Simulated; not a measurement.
# In: stress in a strained cell, part 2 of 2

In is deformed so: equal xx and yy strain of +3 %. What stress and forces result, by LAPW, PAW and all-electron datasets made for the crystal?

DFT PBEsol; a Materials Project cell. «Crystal datasets» are all-electron PAW datasets made for this crystal. The steps go on from the part before.

**5. All-electron PAW on datasets made for the crystal**

Contents of input.yaml:

```yaml
crystal:
  lattice:
    - [1.7197259211, 0.9928842235, 8.20746325]
    - [-1.7197259211, 0.9928842235, 8.20746325]
    - [0.0, -1.985768447, 8.20746325]
  atoms:
    - { symbol: In, position: [0.0, 0.0, 0.0] }
    - { symbol: In, position: [0.77801224, 0.77801224, 0.77801224] }
    - { symbol: In, position: [0.22198776, 0.22198776, 0.22198776] }
kpoints:
  mp_grid: { grid: [14, 14, 14] }
scf:
  occupations: { method: fermi_dirac, width: 0.05 }
hamiltonian:
  xc: pbesol
  pseudopotentials: { kind: all_electron, datasets: crystal }
output:
  forces: true
  stress: true
  eigenvalues: true
  efg: { contact_densities: true }
```

Command:

```sh
$ dft run input.yaml --threads 1 --pin off --max-ram 6144MiB --backend cpu --events-out ev --progress --plain --runs-dir out
```

Standard output:

```text
basis.fft_grid_basis auto: the FFT boxes are laid along the combinations [[1, 0, -1], [0, 1, -1], [0, 0, 1]] of the cell's own vectors, 3.439, 3.439 and 8.444 Å long. The dense box has 18×18×45 points. Along the cell's own vectors, as sized, it would have 45×45×45, 6.25 times as many. Of the 12 symmetry operations that the crystal satisfies within crystal.symmetry.tolerance (time reversal apart; of a slab, those that keep its plane) the dense box along the cell's own vectors carries 12, and the one as laid loses 8 of those. basis.fft_grid_basis: typed keeps the cell's own vectors: state it where this run's energies or levels are differenced outside the engine with another run's, or held beside a run that keeps those vectors.
hamiltonian.pseudopotentials.datasets: crystal makes datasets for this crystal and solves the spheres of its atoms anew in each pass: cutoff 240.0 eV, the density's 960.0 eV; for an error of 0.50 meV an atom under PBE, 1.5 meV for the cell; an energy difference from a run of another recipe may be off by several times the error for the cell, under r2SCAN by more, where some 0.1 meV an atom stays at smaller errors; In in spheres of 1.376 Å, 13 of its electrons in bands
band count auto-derived: 25 (N_el = 39.0; filled up to band 20; 24 by the electrons, moments and atoms)
In: output.efg is read without spin–orbit coupling, which moves field gradients at and beside such atoms by some per cent and up to a factor of two; PAW files take it under magnetization.noncollinear and magnetization.spin_orbit
Engine: dft
Pseudopotentials: kind: all_electron
Pseudopotential: In, paw, valence charge 13, recommended cutoff 240 eV (normal), Koelling and Harmon's equation, gaussian nucleus
Functional definition: PBEsol
  exchange = pbesol_x
  correlation = pbesol_c
Crystal: 3 atoms, lattice volume = 84.085 Å³
Basis set: ecut = 240 eV, 747 PW (Γ), FFT grids on a1−a3, a2−a3, a3, exchange–correlation on 36×36×90 points (8 copies of the dense FFT grid, shifted against one another)
Bands: 25, of which v1, the nominal top of the filled ones, is band 20 counted from 1 (19 counted from 0)
Symmetry: 12 space group operations
Space group: R-3m (ITA 166), of the structure as read, at distance tolerance 4.4e-5 Å
k-points: 288 of 2744
Non-local potential: In, projectors of the file, l = 0: 1, l = 1: 1, l = 2: 2
PAW form: soft (Blöchl's): semilocal exchange-correlation on the pseudo side does not see the compensation charge
PAW one-centre angular grid: In, 590 points (default); XC on its mesh's 1869 points in the sphere
Initial density: superposition of atomic densities (neutral atoms: chi_scale 0, normalization atom)
Initial wavefunctions: pseudopotential atomic-orbital guess
Functional: x = pbesol(κ = 0.804, μ = 0.12345679012345678), c = pbesol(β = 0.046)
iter 1 solved again at ethr=7.11e-4 eV; its pass at ethr=1.00e-1 eV (dr2=2.77e-1 eV) is discarded
SCF iter   1: F=—  HF=-479920.698567 eV  |F-HF|=—  |Δ(HF+E_count)|=         —  Δρ=1.41e-2  dr2=2.56e-1  ethr=7.11e-4  ⟨swp⟩=3.4  Hψ=36289  notcnv=0
preconditioner: auto → Kerker (q_TF=auto, 2.400 Å⁻¹)  [metal: Δε(μ)=0.010 eV  Ē_g=14.901 eV  σ=0.050 eV  W_gap=0.05  n_scr=24 (ndim 8)  ℏωp=25.3 eV  f_vac=0.000  D(μ)=1.67/eV (n_scr^D=4)]
SCF iter   2: F=—  HF=-479920.629148 eV  |F-HF|=—  |Δ(HF+E_count)|=   6.94e-2  Δρ=9.12e-3  dr2=1.09e-1  ethr=6.57e-4  ⟨swp⟩=2.0  Hψ=14410  notcnv=0  defer=4
iter 3 solved again at ethr=2.06e-5 eV; its pass at ethr=2.79e-4 eV (dr2=8.04e-3 eV) is discarded
SCF iter   3: F=—  HF=-479920.586621 eV  |F-HF|=—  |Δ(HF+E_count)|=   4.25e-2  Δρ=2.49e-3  dr2=8.03e-3  ethr=2.06e-5  ⟨swp⟩=2.0  Hψ=27350  notcnv=0  defer=4
SCF iter   4: F=—  HF=-479920.585240 eV  |F-HF|=—  |Δ(HF+E_count)|=   1.38e-3  Δρ=1.13e-3  dr2=1.04e-3  ethr=2.06e-5  ⟨swp⟩=3.0  Hψ=17246  notcnv=0  defer=5
SCF iter   5: F=—  HF=-479920.586214 eV  |F-HF|=—  |Δ(HF+E_count)|=   9.74e-4  Δρ=2.78e-4  dr2=6.49e-5  ethr=2.66e-6  ⟨swp⟩=3.0  Hψ=20928  notcnv=0  defer=5
SCF iter   6: F=—  HF=-479920.586190 eV  |F-HF|=—  |Δ(HF+E_count)|=   2.46e-5  Δρ=1.01e-4  dr2=6.39e-6  ethr=1.66e-7  ⟨swp⟩=3.0  Hψ=17267  notcnv=0  defer=1
SCF iter   7: F=—  HF=-479920.586191 eV  |F-HF|=—  |Δ(HF+E_count)|=   1.19e-6  Δρ=2.43e-5  dr2=7.72e-7  ethr=1.64e-8  ⟨swp⟩=3.0  Hψ=17237  notcnv=0  defer=1
SCF iter   8: F=-479920.586191 eV  HF=-479920.586191 eV  |F-HF|=7.68e-9  |Δ(HF+E_count)|=   2.70e-7  Δρ=8.10e-6  dr2=6.22e-8  ethr=1.98e-9  ⟨swp⟩=3.0  Hψ=18619  notcnv=0  defer=1
SCF 1 converged in 8 iterations: F = -479920.586191 eV  dr2 = 6.22e-8
  Residual-converged pass: ⟨swp⟩=3.0  Hψ=10682  notcnv=0  max |occ|·‖R‖ = 6.5e-6 eV (tolerance 6.5e-6 eV)  dr2=6.19e-8  dr2_onsite=1.16e-8  max |Δocc| = 2.0e-9
SCF converged after 8 iterations
Free energy (F): -479920.586191 eV
Harris-Foulkes:  -479920.586191 eV  (|F-HF|=7.68e-9)
Internal energy: -479920.572792 eV  (E = F + TS)
E sigma→0 (E₀):  -479920.579492 eV
Entropy (-TS):   -0.013398 eV (-4.466 meV/atom)
Past the cutoff: the bands carry plane waves up to 1.75 times it, of which those up to 1.5 times it add -0.000483 eV an atom, each by itself; the spheres take 0.000913 eV an atom off the energy for waves past 1.75 times it
By the cutoff:   a pressure is off by up to 0.010 GPa (1.2 times the spheres' own share and the shells' term, over an atom's volume, and 0.004 GPa: a bound that held against runs at twice the plane waves)
Past the cutoffs: a stress includes 0.0028 GPa for waves and charges beyond them, in addition to the slope of what the spheres take
In the spheres:  the bands' charges fall short by 5.7e-6 e at most (sound up to 1e-3)
Fermi energy:    12.218984 eV
--- Per-component energies (eV) ---
  The terms above E_closure are by the made datasets' own strengths, without shells solved beside the bands.
--- Forces (eV/Å), atoms counted from 1 ---
  atom   1  In     0.00000000     0.00000000    -0.00000000
  atom   2  In     0.00000000    -0.00000000     0.00896873
  atom   3  In     0.00000000     0.00000000    -0.00896873
  max |Σ_I F_I| component: 2.10e-30 eV/Å
--- Stress (GPa, compression-positive) ---
       -3.208125      -0.000000       0.000000
        0.000000      -3.208125      -0.000000
        0.000000      -0.000000      -2.741797
  P = ⅓ Tr σ = -3.0527 GPa (-30.527 kbar)
--- PAW observables at the nuclei: V_zz in 10²¹ V/m², potentials from the cell's mean, atoms counted from 1 ---
  atom   1  In V_zz =    -0.651560   η = 0.0000   by run symmetry: allowed
            electrostatic potential = -7937.085099 V   contact ρ = 1131362.246458 e/Å³
  atom   2  In V_zz =    -1.419343   η = 0.0000   by run symmetry: allowed
            electrostatic potential = -7937.091108 V   contact ρ = 1131360.301876 e/Å³
  atom   3  In V_zz =    -1.419343   η = 0.0000   by run symmetry: allowed
            electrostatic potential = -7937.091108 V   contact ρ = 1131360.301876 e/Å³
--- Band table (eV; the first three rows and the last of 288) ---
  k-point 0: bands = ["-2.2905", "-2.2857", "-2.2640", "-2.2640", "-2.2449", "-2.2363", "-2.2363", "-2.2298", "-2.2298", "-2.1571", "-2.1571", "-2.0348", "-2.0348", "-2.0255", "-2.0255", "3.1194", "5.5413", "5.5663", "13.0131", "13.0310", "20.1858", "20.1858", "20.2697", "20.2697"]
  k-point 1: bands = ["-2.2889", "-2.2869", "-2.2653", "-2.2548", "-2.2506", "-2.2270", "-2.2256", "-2.2233", "-2.2206", "-2.1607", "-2.1590", "-2.0455", "-2.0338", "-2.0288", "-2.0251", "3.2131", "5.5312", "5.7659", "12.8802", "13.3349", "18.8881", "19.4701", "19.6128", "20.0004"]
  k-point 2: bands = ["-2.3058", "-2.2923", "-2.2607", "-2.2439", "-2.2349", "-2.2181", "-2.2092", "-2.1994", "-2.1923", "-2.1635", "-2.1559", "-2.0650", "-2.0417", "-2.0316", "-2.0235", "3.4954", "5.6995", "6.1651", "12.9107", "13.8019", "16.8689", "17.7501", "18.7675", "19.2421"]
  k-point 287: bands = ["-2.3099", "-2.2631", "-2.2631", "-2.2590", "-2.2509", "-2.2405", "-2.2405", "-2.2306", "-2.2306", "-2.1212", "-2.1212", "-2.1000", "-2.1000", "-1.9921", "-1.9921", "3.7101", "3.7297", "8.1895", "9.2077", "18.2561", "18.3069", "19.7753", "19.7753", "21.1358"]
```

It took 51 s on 1 thread of Arm Neoverse V2, shared host; peak memory 1.2 GiB.

Read from it: pressure -3.05 GPa; no gap; largest force 0.009 eV/Å; Vzz In1 -0.65 (η = 0.00), In2 -1.42 (η = 0.00) (10²¹ V/m²).

**6. Stress and forces compared**

Stress (GPa, compression positive):

| method | xx | yy | zz | yz | xz | xy |
| --- | --- | --- | --- | --- | --- | --- |
| LAPW | -3.21 | -3.21 | -2.74 | 0.00 | 0.00 | 0.00 |
| PAW | -3.21 | -3.21 | -2.75 | 0.00 | 0.00 | 0.00 |
| crystal datasets | -3.21 | -3.21 | -2.74 | 0.00 | 0.00 | 0.00 |

Forces (eV/Å):

| atom | LAPW x | LAPW y | LAPW z | PAW x | PAW y | PAW z | crystal datasets x | crystal datasets y | crystal datasets z |
| --- | --- | --- | --- | --- | --- | --- | --- | --- | --- |
| In1 | 0.000 | 0.000 | 0.000 | 0.000 | 0.000 | 0.000 | 0.000 | 0.000 | 0.000 |
| In2 | 0.000 | 0.000 | 0.009 | 0.000 | 0.000 | 0.009 | 0.000 | 0.000 | 0.009 |
| In3 | 0.000 | 0.000 | -0.009 | 0.000 | 0.000 | -0.009 | 0.000 | 0.000 | -0.009 |

| method | pressure (GPa) | largest force (eV/Å) | Vzz In1 (10²¹ V/m²) | Vzz In2 (10²¹ V/m²) | SCF cycles, all passes |
| --- | --- | --- | --- | --- | --- |
| LAPW | -3.05 | 0.009 | – | – | 9 |
| PAW | -3.06 | 0.009 | -0.65 | -1.41 | 7 |
| crystal datasets | -3.05 | 0.009 | -0.65 | -1.42 | 8 |

**7. Summary of results**

This closing draws on all 2 parts.

```
                                 quantity                                              value
                                 pressure  LAPW -3.05, PAW -3.06, crystal datasets -3.05 GPa
largest shear or deviatoric stress (LAPW)                                           0.31 GPa
```

In words: The largest part of the stress beyond the pressure is 0.31 GPa in size, in the zz component; the atoms are carried along and not relaxed. No run of the undeformed cell stands beside it, so the pressure holds what the given cell had before the change. PAW: stress within 0.01 GPa of LAPW. Crystal datasets: stress within 0.01 GPa of LAPW.
